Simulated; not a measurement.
# GaSb: energy landscapes, part 2 of 4

The task, for GaSb: disturb the structure and relax it again and break the symmetry and see whether a relaxation comes back.

DFT PBE, scalar-relativistic, plane waves, PAW.

### 7 Relaxation of the disturbed structure

Contents of input.yaml:

```yaml
crystal:
  lattice:
    - [0.0, 0.0, -3.1621725389]
    - [0.0, -5.5314680353, 0.0]
    - [-5.5314680353, 0.0, 0.0]
  atoms:
    - { symbol: Ga, position: [0.1816671694, 0.4118371379, 0.0175343253] }
    - { symbol: Ga, position: [0.8183328306, 1.0881628621, 0.4824656747] }
    - { symbol: Sb, position: [0.477709232, 0.4083534048, 0.4379112119] }
    - { symbol: Sb, position: [0.022290768, 1.0916465952, 1.0620887881] }
basis:
  ecutwfc: 420
kpoints:
  mp_grid: { grid: [10, 6, 6] }
hamiltonian:
  xc: pbe
scf:
  occupations: { method: gaussian, width: 0.15 }
output:
  forces: true
  stress: true
  eigenvalues: true
relax:
  adjacent_minimum: "off"
  f_tol: 0.01
  max_steps: 80
  cell: { stress_tol: 0.1 }
```

Command:

```sh
$ dft run input.yaml --threads 2 --pin off --max-ram 5120MiB --backend cpu --events-out ev --progress --plain --runs-dir out
```

The log of the run:

```text
Warning: RAYON_NUM_THREADS=2 ignored (pool sized by the plan → 2); use --threads N
Engine: dft, x86_64-unknown-linux-gnu
Pseudopotentials: kind: paw
Pseudopotential: Ga, paw, valence charge 13, recommended cutoff 420 eV (normal), Ga.paw
Pseudopotential: Sb, paw, valence charge 15, recommended cutoff 420 eV (normal), Sb.paw
Functional definition: PBE
  parameter kappa = 0.804
  parameter beta = 0.06672455060314922
  exchange = pbe_x(kappa = kappa, mu = beta*pi^2/3)
  correlation = pbe_c(beta = beta)
Crystal: 4 atoms, lattice volume = 96.753 Å³
Basis set: ecut = 420 eV, 1895 PW (Γ), exchange–correlation on 48×80×80 points (8 copies of the dense FFT grid, shifted against one another)
Bands: 34, of which v1, the nominal top of the filled ones, is band 28 counted from 1 (27 counted from 0)
Symmetry: 1 space group operations
Space group: P1 (ITA 1), of the structure as read, at distance tolerance 4.6e-5 Å
k-points: 184 of 360 (time reversal used)
Non-local potential: Ga, projectors of the file, l = 0: 2, l = 1: 2, l = 2: 3, l = 3: 1
Non-local potential: Sb, projectors of the file, l = 0: 2, l = 1: 2, l = 2: 2, l = 3: 2
PAW form: soft (Blöchl's): semilocal exchange-correlation on the pseudo side does not see the compensation charge
PAW one-centre angular grid: Ga, 590 points (default); XC on 64 Gauss nodes
PAW one-centre angular grid: Sb, 590 points (default); XC on 64 Gauss nodes
Initial density: superposition of atomic densities (neutral atoms: chi_scale 0, normalization atom), corrected by the library's trained network
Initial wavefunctions: pseudopotential atomic-orbital guess
Functional: x = pbe(κ = 0.804, μ = 0.2195149727645171), c = pbe(β = 0.06672455060314922)
SCF iter   1: F=—  HF=-20524.234379 eV  |F-HF|=—  |Δ(HF+E_count)|=         —  Δρ=4.90e-3  dr2=5.27e-2  ethr=1.77e-3  ⟨swp⟩=7.0  Hψ=28443  notcnv=0
preconditioner: auto → LDOS  [metal: Δε(μ)=0.004 eV  Ē_g=14.521 eV  σ=0.150 eV  W_gap=0.02  n_scr=22 (ndim 8)  ℏωp=22.7 eV  f_vac=0.053  D(μ)=2.04/eV (n_scr^D=8)  β→1.0]
SCF iter   2: F=—  HF=-20524.229593 eV  |F-HF|=—  |Δ(HF+E_count)|=   4.79e-3  Δρ=3.34e-3  dr2=1.92e-2  ethr=9.40e-5  ⟨swp⟩=2.0  Hψ=13749  notcnv=0  defer=148
SCF iter   3: F=—  HF=-20524.225389 eV  |F-HF|=—  |Δ(HF+E_count)|=   4.20e-3  Δρ=1.20e-3  dr2=2.68e-3  ethr=3.43e-5  ⟨swp⟩=2.0  Hψ=11302  notcnv=0  defer=148
SCF iter   4: F=—  HF=-20524.224755 eV  |F-HF|=—  |Δ(HF+E_count)|=   6.33e-4  Δρ=2.69e-4  dr2=1.52e-4  ethr=4.79e-6  ⟨swp⟩=2.0  Hψ=11229  notcnv=0  defer=148
SCF iter   5: F=—  HF=-20524.224747 eV  |F-HF|=—  |Δ(HF+E_count)|=   8.53e-6  Δρ=1.10e-4  dr2=9.51e-6  ethr=2.72e-7  ⟨swp⟩=2.0  Hψ=11243  notcnv=0  defer=148
SCF iter   6: F=—  HF=-20524.224745 eV  |F-HF|=—  |Δ(HF+E_count)|=   2.15e-6  Δρ=3.02e-5  dr2=7.95e-7  ethr=1.70e-8  ⟨swp⟩=2.0  Hψ=9487  notcnv=0  defer=106
SCF iter   7: F=—  HF=-20524.224746 eV  |F-HF|=—  |Δ(HF+E_count)|=   9.07e-7  Δρ=1.15e-5  dr2=1.83e-7  ethr=1.79e-10  ⟨swp⟩=9.4  Hψ=31910  notcnv=0
SCF iter   8: F=-20524.224746 eV  HF=-20524.224746 eV  |F-HF|=6.88e-10  |Δ(HF+E_count)|=   6.68e-8  Δρ=3.55e-6  dr2=1.63e-8  ethr=1.79e-10  ⟨swp⟩=5.6  Hψ=23460  notcnv=0
SCF 1 converged in 8 iterations: F = -20524.224746 eV  dr2 = 1.63e-8
relax step   1: F+E_penalty+E_count = -20524.22474570 eV  Δ(F+E_penalty+E_count) = +0.000e0 eV  max|allowed force component| = 2.364e1 eV/Å  Δτ_max = 0.0000 Å  P = +47.392 GPa  Ω = 96.753 Å³  (8 SCF iters, dr2 threshold 1.00e-7 eV, accepted)
Crystal: 4 atoms, lattice volume = 100.661 Å³
Basis set: ecut = 420 eV, 1979 PW (Γ), exchange–correlation on 48×80×80 points (8 copies of the dense FFT grid, shifted against one another)
Initial density: handed on by an earlier stage of this run
Initial wavefunctions: those handed on with the density
iter 1 solved again at ethr=6.21e-4 eV; its pass at ethr=3.10e-3 eV (dr2=3.48e-1 eV) is discarded
SCF iter   1: F=—  HF=-20531.994807 eV  |F-HF|=—  |Δ(HF+E_count)|=         —  Δρ=1.63e-2  dr2=3.50e-1  ethr=6.21e-4  ⟨swp⟩=1.0  Hψ=33277  notcnv=0
preconditioner: auto → LDOS  [metal: Δε(μ)=0.021 eV  Ē_g=13.940 eV  σ=0.150 eV  W_gap=0.08  n_scr=22 (ndim 8)  ℏωp=22.2 eV  f_vac=0.022  D(μ)=1.76/eV (n_scr^D=8)  β→1.0]
SCF iter   2: F=—  HF=-20531.987640 eV  |F-HF|=—  |Δ(HF+E_count)|=   7.17e-3  Δρ=1.23e-2  dr2=2.84e-1  ethr=6.21e-4  ⟨swp⟩=3.0  Hψ=13617  notcnv=0  defer=3
SCF iter   3: F=—  HF=-20531.909151 eV  |F-HF|=—  |Δ(HF+E_count)|=   7.85e-2  Δρ=2.30e-3  dr2=9.67e-3  ethr=5.06e-4  ⟨swp⟩=2.3  Hψ=13681  notcnv=0  defer=162
SCF iter   4: F=—  HF=-20531.907015 eV  |F-HF|=—  |Δ(HF+E_count)|=   2.14e-3  Δρ=6.30e-4  dr2=5.55e-4  ethr=1.73e-5  ⟨swp⟩=2.0  Hψ=11368  notcnv=0  defer=162
SCF iter   5: F=—  HF=-20531.907073 eV  |F-HF|=—  |Δ(HF+E_count)|=   5.80e-5  Δρ=3.24e-4  dr2=7.95e-5  ethr=9.91e-7  ⟨swp⟩=2.0  Hψ=11258  notcnv=0  defer=162
SCF iter   6: F=—  HF=-20531.907031 eV  |F-HF|=—  |Δ(HF+E_count)|=   4.18e-5  Δρ=6.23e-5  dr2=2.84e-6  ethr=1.42e-7  ⟨swp⟩=2.0  Hψ=9420  notcnv=0  defer=162
SCF iter   7: F=—  HF=-20531.907033 eV  |F-HF|=—  |Δ(HF+E_count)|=   1.93e-6  Δρ=2.68e-5  dr2=5.46e-7  ethr=7.14e-10  ⟨swp⟩=9.8  Hψ=33022  notcnv=0
SCF iter   8: F=-20531.907034 eV  HF=-20531.907034 eV  |F-HF|=9.30e-8  |Δ(HF+E_count)|=   8.07e-7  Δρ=1.06e-5  dr2=1.61e-7  ethr=7.14e-10  ⟨swp⟩=6.0  Hψ=26438  notcnv=0
SCF 2 converged in 8 iterations: F = -20531.907034 eV  dr2 = 1.61e-7
relax step   2: F+E_penalty+E_count = -20531.90703365 eV  Δ(F+E_penalty+E_count) = -7.682e0 eV  max|allowed force component| = 6.046e0 eV/Å  Δτ_max = 0.1949 Å  P = +15.423 GPa  Ω = 100.661 Å³  energy of the carried Pulay correction = -1.665e-3 eV  (8 SCF iters, dr2 threshold 4.00e-7 eV, accepted)
Crystal: 4 atoms, lattice volume = 99.287 Å³
Basis set: ecut = 420 eV, 1933 PW (Γ), exchange–correlation on 48×80×80 points (8 copies of the dense FFT grid, shifted against one another)
iter 1 solved again at ethr=6.56e-5 eV; its pass at ethr=3.10e-3 eV (dr2=3.67e-2 eV) is discarded
SCF iter   1: F=—  HF=-20533.704737 eV  |F-HF|=—  |Δ(HF+E_count)|=         —  Δρ=7.65e-3  dr2=3.81e-2  ethr=6.56e-5  ⟨swp⟩=2.0  Hψ=34177  notcnv=0
preconditioner: auto → Kerker (q_TF=auto, 2.480 Å⁻¹)  [metal: Δε(μ)=0.016 eV  Ē_g=13.668 eV  σ=0.150 eV  W_gap=0.06  n_scr=26 (ndim 8)  ℏωp=22.4 eV  f_vac=0.003  D(μ)=1.45/eV (n_scr^D=8)]
SCF iter   2: F=—  HF=-20533.700902 eV  |F-HF|=—  |Δ(HF+E_count)|=   3.83e-3  Δρ=4.49e-3  dr2=1.56e-2  ethr=6.56e-5  ⟨swp⟩=1.0  Hψ=6256  notcnv=0
SCF iter   3: F=—  HF=-20533.698402 eV  |F-HF|=—  |Δ(HF+E_count)|=   2.50e-3  Δρ=6.24e-4  dr2=7.44e-4  ethr=2.79e-5  ⟨swp⟩=2.0  Hψ=7700  notcnv=0
SCF iter   4: F=—  HF=-20533.698364 eV  |F-HF|=—  |Δ(HF+E_count)|=   3.75e-5  Δρ=2.44e-4  dr2=1.47e-4  ethr=1.33e-6  ⟨swp⟩=2.0  Hψ=9522  notcnv=0
SCF iter   5: F=—  HF=-20533.698356 eV  |F-HF|=—  |Δ(HF+E_count)|=   7.71e-6  Δρ=1.60e-4  dr2=5.36e-5  ethr=2.63e-7  ⟨swp⟩=2.0  Hψ=9557  notcnv=0
SCF iter   6: F=—  HF=-20533.698341 eV  |F-HF|=—  |Δ(HF+E_count)|=   1.58e-5  Δρ=8.41e-5  dr2=1.64e-5  ethr=9.57e-8  ⟨swp⟩=2.0  Hψ=9576  notcnv=0
SCF iter   7: F=—  HF=-20533.698340 eV  |F-HF|=—  |Δ(HF+E_count)|=   7.48e-7  Δρ=2.54e-5  dr2=1.47e-6  ethr=2.94e-8  ⟨swp⟩=2.0  Hψ=9007  notcnv=0
SCF iter   8: F=-20533.698340 eV  HF=-20533.698340 eV  |F-HF|=4.42e-8  |Δ(HF+E_count)|=   3.04e-7  Δρ=1.09e-5  dr2=1.45e-7  ethr=7.14e-10  ⟨swp⟩=6.8  Hψ=30600  notcnv=0
SCF 3 converged in 8 iterations: F = -20533.698340 eV  dr2 = 1.45e-7
relax step   3: F+E_penalty+E_count = -20533.69834005 eV  Δ(F+E_penalty+E_count) = -1.791e0 eV  max|allowed force component| = 2.999e0 eV/Å  Δτ_max = 0.1946 Å  P = +7.281 GPa  Ω = 99.287 Å³  energy of the carried Pulay correction = -1.087e-3 eV  (8 SCF iters, dr2 threshold 4.00e-7 eV, accepted)
[... from here on, the SCF cycles and remarks between the steps are left out ...]
relax step   4: F+E_penalty+E_count = -20534.47864377 eV  Δ(F+E_penalty+E_count) = -7.803e-1 eV  max|allowed force component| = 1.449e0 eV/Å  Δτ_max = 0.1946 Å  P = +2.753 GPa  Ω = 98.481 Å³  energy of the carried Pulay correction = -7.446e-4 eV  (8 SCF iters, dr2 threshold 4.00e-7 eV, accepted)
relax step   5: F+E_penalty+E_count = -20534.69989202 eV  Δ(F+E_penalty+E_count) = -2.212e-1 eV  max|allowed force component| = 7.140e-1 eV/Å  Δτ_max = 0.2000 Å  P = +1.622 GPa  Ω = 96.657 Å³  energy of the carried Pulay correction = +4.188e-5 eV  (8 SCF iters, dr2 threshold 4.00e-7 eV, accepted)
relax step   6: F+E_penalty+E_count = -20534.85042254 eV  Δ(F+E_penalty+E_count) = -1.505e-1 eV  max|allowed force component| = 2.794e-1 eV/Å  Δτ_max = 0.2000 Å  P = +1.041 GPa  Ω = 95.148 Å³  energy of the carried Pulay correction = +7.041e-4 eV  (8 SCF iters, dr2 threshold 4.00e-7 eV, accepted)
relax step   7: F+E_penalty+E_count = -20534.90410308 eV  Δ(F+E_penalty+E_count) = -5.368e-2 eV  max|allowed force component| = 5.967e-2 eV/Å  Δτ_max = 0.2000 Å  P = +0.105 GPa  Ω = 96.511 Å³  energy of the carried Pulay correction = +1.054e-4 eV  (8 SCF iters, dr2 threshold 4.00e-7 eV, accepted)
relax step   8: F+E_penalty+E_count = -20534.89685427 eV  Δ(F+E_penalty+E_count) = +7.249e-3 eV  max|allowed force component| = 6.382e-2 eV/Å  Δτ_max = 0.2000 Å  P = +0.226 GPa  Ω = 95.858 Å³  energy of the carried Pulay correction = +3.912e-4 eV  (7 SCF iters, dr2 threshold 4.00e-7 eV, rejected (line search))
relax step   9: F+E_penalty+E_count = -20534.91115116 eV  Δ(F+E_penalty+E_count) = -7.048e-3 eV  max|allowed force component| = 9.366e-3 eV/Å  Δτ_max = 0.0810 Å  P = -0.009 GPa  Ω = 96.668 Å³  energy of the carried Pulay correction = +3.704e-5 eV  (11 SCF iters, accepted)
relax step  10: F+E_penalty+E_count = -20534.91130806 eV  Δ(F+E_penalty+E_count) = -1.569e-4 eV  max|allowed force component| = 6.318e-3 eV/Å  Δτ_max = 0.0187 Å  P = -0.012 GPa  Ω = 96.673 Å³  energy of the carried Pulay correction = +3.497e-5 eV  (9 SCF iters, accepted)
relax step  11: F+E_penalty+E_count = -20534.91121523 eV  Δ(F+E_penalty+E_count) = +9.283e-5 eV  max|allowed force component| = 6.318e-3 eV/Å  Δτ_max = 0.0000 Å  P = -0.044 GPa  Ω = 96.673 Å³  stress off target by 1.15e-1 GPa  SCF on the basis re-selected at this cell (its energy is not comparable with the rows above)  (5 SCF iters)
relax step  12: F+E_penalty+E_count = -20534.91128435 eV  Δ(F+E_penalty+E_count) = -6.912e-5 eV  max|allowed force component| = 1.565e-3 eV/Å  Δτ_max = 0.0043 Å  P = +0.048 GPa  Ω = 96.508 Å³  energy of the carried Pulay correction = +4.022e-5 eV  (5 SCF iters, dr2 threshold 3.28e-8 eV, accepted)
iter 1 solved again at ethr=2.60e-7 eV; its pass at ethr=3.10e-3 eV (dr2=1.46e-4 eV) is discarded
SCF iter   1: F=—  HF=-20534.911258 eV  |F-HF|=—  |Δ(HF+E_count)|=         —  Δρ=3.83e-6  dr2=1.48e-8  ethr=2.60e-7  ⟨swp⟩=3.4  Hψ=41018  notcnv=0
eigensolver tolerance schedule: the retry pair's looser diagonalisation over-reported the residual by 9826.81 of it (diagonalisation noise at 4.71 of the residual, at the tolerance the schedule requests for it); recorded, not acted on — ethr = c·dr2/N_el stays at c = 1.0e-1
SCF iter   2: F=—  HF=-20534.911237 eV  |F-HF|=—  |Δ(HF+E_count)|=   2.09e-5  Δρ=2.40e-6  dr2=6.65e-9  ethr=2.65e-11  ⟨swp⟩=2.9  Hψ=13210  notcnv=0
SCF iter   3: F=—  HF=-20534.911237 eV  |F-HF|=—  |Δ(HF+E_count)|=   1.36e-9  Δρ=7.36e-7  dr2=1.52e-9  ethr=1.19e-11  ⟨swp⟩=2.1  Hψ=7520  notcnv=0
SCF iter   4: F=—  HF=-20534.911237 eV  |F-HF|=—  |Δ(HF+E_count)|=  1.35e-10  Δρ=3.57e-7  dr2=3.17e-10  ethr=2.71e-12  ⟨swp⟩=2.3  Hψ=8450  notcnv=0
SCF iter   5: F=-20534.911237 eV  HF=-20534.911237 eV  |F-HF|=1.93e-10  |Δ(HF+E_count)|=  2.18e-11  Δρ=2.79e-7  dr2=6.86e-11  ethr=1.00e-12  ⟨swp⟩=5.5  Hψ=23667  notcnv=0
SCF 13 converged in 5 iterations: F = -20534.911237 eV  dr2 = 6.86e-11
relax step  13: F+E_penalty+E_count = -20534.91123667 eV  Δ(F+E_penalty+E_count) = +4.769e-5 eV  max|allowed force component| = 1.561e-3 eV/Å  Δτ_max = 0.0000 Å  P = +0.048 GPa  Ω = 96.508 Å³  stress off target by 8.50e-2 GPa  SCF on the basis re-selected at this cell (its energy is not comparable with the rows above)  (5 SCF iters)
basis re-selected at this cell: Δ(F+E_penalty+E_count) = +4.769e-5 eV, ΔP = +0.001 GPa vs the last step (what re-selecting the basis moved, of the pressure what is left beyond the Pulay correction that the steps carried, after the strain that the cell walked since its last selection, with what the two solves' SCF thresholds leave and, on support functions, any second-order correction that the steps lacked; it is no measure of the basis error at this ecutwfc). This SCF's stress stands 8.50e-2 GPa from its target on what of the cell is left free (relax.cell.stress_tol is 1.00e-1 GPa) and its largest allowed force component is 1.56e-3 eV/Å (relax.f_tol is 1.00e-2 eV/Å): within both
SCF converged after 5 iterations
Free energy (F): -20534.911237 eV
Harris-Foulkes:  -20534.911237 eV  (|F-HF|=1.93e-10)
Internal energy: -20534.891675 eV  (E = F + TS)
E sigma→0 (E₀):  -20534.901456 eV
Entropy (-TS):   -0.019562 eV (-4.891 meV/atom)
Fermi energy:    9.924351 eV
--- Per-component energies (eV) ---
  E_band       = -396.371985
  E_kinetic    = 642.451283
  E_local      = -6720.427316  (includes V_loc(G=0)·N_el)
  E_nonlocal   = 1569.652726
  E_hartree    = 3111.243432
  E_xc         = -415.054505
  E_vxc        = -308.065139  (∫ρ·V_xc dr)
  E_paw        = -13123.078619  (= ΣΔE_a)
  E_vpaw       = -1802.469845  (= ΣTr[D̂ρ^β])
  E_aug_tail   = -0.000229  (compensation charges beyond the density's cutoff)
  E_ewald      = -5599.678447
  E_smearing   = -0.019562  (= −TS)
  E_closure    = 0.000000  (closes the sum)
  Σ components = -20534.911237   (vs F -20534.911237, Δ=0.00e0)
--- Forces (eV/Å), atoms counted from 1 ---
  atom   1  Ga     0.00004420    -0.00045105    -0.00117376
  atom   2  Ga    -0.00015554     0.00045734    -0.00156073
  atom   3  Sb     0.00021670    -0.00001798     0.00149379
  atom   4  Sb    -0.00010536     0.00001173     0.00124036
  max |Σ_I F_I| component: 3.42e-7 eV/Å
--- Stress (GPa, compression-positive) ---
        0.009076       0.000297      -0.000445
        0.000297       0.085028      -0.000021
       -0.000445      -0.000021       0.051222
  P = ⅓ Tr σ = 0.0484 GPa (0.484 kbar)
--- Band table (eV; the first three rows and the last of 184) ---
  k-point 0: bands = ["-19.0972", "-19.0971", "-19.0077", "-19.0051", "-18.9967", "-18.9937", "-18.9901", "-18.9839", "-18.9833", "-18.9708", "-4.9706", "-4.9696", "-4.9616", "-4.8857", "-4.8835", "-4.8765", "-4.8711", "-4.8538", "-4.8520", "-4.8456", "-1.9911", "0.5999", "4.1473", "4.8766", "5.1812", "7.0722", "7.9426", "8.3474", "12.7321", "13.4518", "14.7512", "15.7694", "16.3882", "17.3781"]
  k-point 1: bands = ["-19.0972", "-19.0971", "-19.0075", "-19.0053", "-18.9964", "-18.9939", "-18.9895", "-18.9841", "-18.9825", "-18.9717", "-4.9696", "-4.9678", "-4.9558", "-4.8885", "-4.8820", "-4.8764", "-4.8717", "-4.8564", "-4.8516", "-4.8460", "-1.8584", "0.4326", "3.4165", "5.0234", "5.8034", "6.5094", "7.9085", "9.5189", "12.8650", "14.1349", "14.6407", "15.8763", "16.2052", "16.5545"]
  k-point 2: bands = ["-19.0972", "-19.0970", "-19.0071", "-19.0058", "-18.9959", "-18.9944", "-18.9881", "-18.9850", "-18.9802", "-18.9740", "-4.9678", "-4.9666", "-4.9377", "-4.8981", "-4.8776", "-4.8759", "-4.8732", "-4.8628", "-4.8504", "-4.8472", "-1.4663", "-0.1192", "3.1521", "4.5173", "5.4554", "7.0202", "8.6058", "11.6482", "13.2422", "13.6375", "14.5727", "15.7239", "16.1702", "16.9105"]
  k-point 183: bands = ["-19.0452", "-19.0451", "-19.0320", "-19.0318", "-18.9826", "-18.9824", "-18.9739", "-18.9737", "-18.9736", "-18.9734", "-4.9441", "-4.9440", "-4.9030", "-4.9029", "-4.8952", "-4.8951", "-4.8636", "-4.8635", "-4.8393", "-4.8392", "1.9514", "1.9519", "4.7413", "4.7416", "5.5431", "5.5436", "6.7291", "6.7295", "12.8548", "12.8553", "13.9925", "13.9930", "14.4857", "14.4860"]
--- Relaxed structure (11 steps of the walk, 10 accepted, 2 SCFs on fresh bases) ---
  F+E_penalty+E_count = -20534.91123667 eV   max|allowed force component| = 1.561e-3 eV/Å   (the final SCF, on the basis selected at the relaxed cell)
  cell:  # Å, volume = 96.5075 Å³
    - [-1.696746783950478e-5, -1.0823526349749505e-6, -3.193794936938809]
    - [2.3567272565430803e-5, -5.708367539828995, -1.893318258139487e-6]
    - [-5.293492436368727, 2.3567272565430803e-5, -2.9680545523569067e-5]
  atoms:
    - { symbol: Ga, position: [0.178893489635318, 0.49990661772511347, 5.142573955151586e-5] }
    - { symbol: Ga, position: [0.6786001407361019, 1.0000935115044807, 0.49994545984640887] }
    - { symbol: Sb, position: [0.5713134670313441, 0.5000710910513169, 0.5000397013899242] }
    - { symbol: Sb, position: [0.07119290259723615, 0.9999287797190892, 0.9999634130241154] }
```

Wall time 2 min (2 threads of AMD EPYC 9R45 (Zen 5), shared host); peak memory 0.88 GiB.

Relaxation path:

```csv
step,E - E(step 1) (eV/cell),largest force component (eV/Å),pressure (GPa),volume (Å³)
1,0.0000,23.6411,47.39,96.75
2,-7.6823,6.0460,15.42,100.66
3,-9.4736,2.9987,7.28,99.29
4,-10.2539,1.4490,2.75,98.48
5,-10.4751,0.7140,1.62,96.66
6,-10.6257,0.2794,1.04,95.15
7,-10.6794,0.0597,0.11,96.51
8,-10.6721,0.0638,0.23,95.86
9,-10.6864,0.0094,-0.01,96.67
10,-10.6866,0.0063,-0.01,96.67
11,-10.6865,0.0063,-0.04,96.67
12,-10.6865,0.0016,0.05,96.51
13,-10.6865,0.0016,0.05,96.51
```

Step 1 is the start. Steps 11, 13 each repeat the geometry before them on a plane-wave basis chosen anew, so the energy can jump there without any move. Step 8 was tried and not accepted.

|  | before | after | change |
| --- | --- | --- | --- |
| a (Å) | 3.162 | 3.194 | +1.0 % |
| b (Å) | 5.531 | 5.708 | +3.2 % |
| c (Å) | 5.531 | 5.293 | -4.3 % |
| volume (Å³/atom) | 24.19 | 24.13 | -0.3 % |
| shortest distance (Å) | 1.858 | 2.875 | +54.7 % |
| space group (0.01 Å) | P1 | Imm2 | changed |

[end of part 2 of 4]
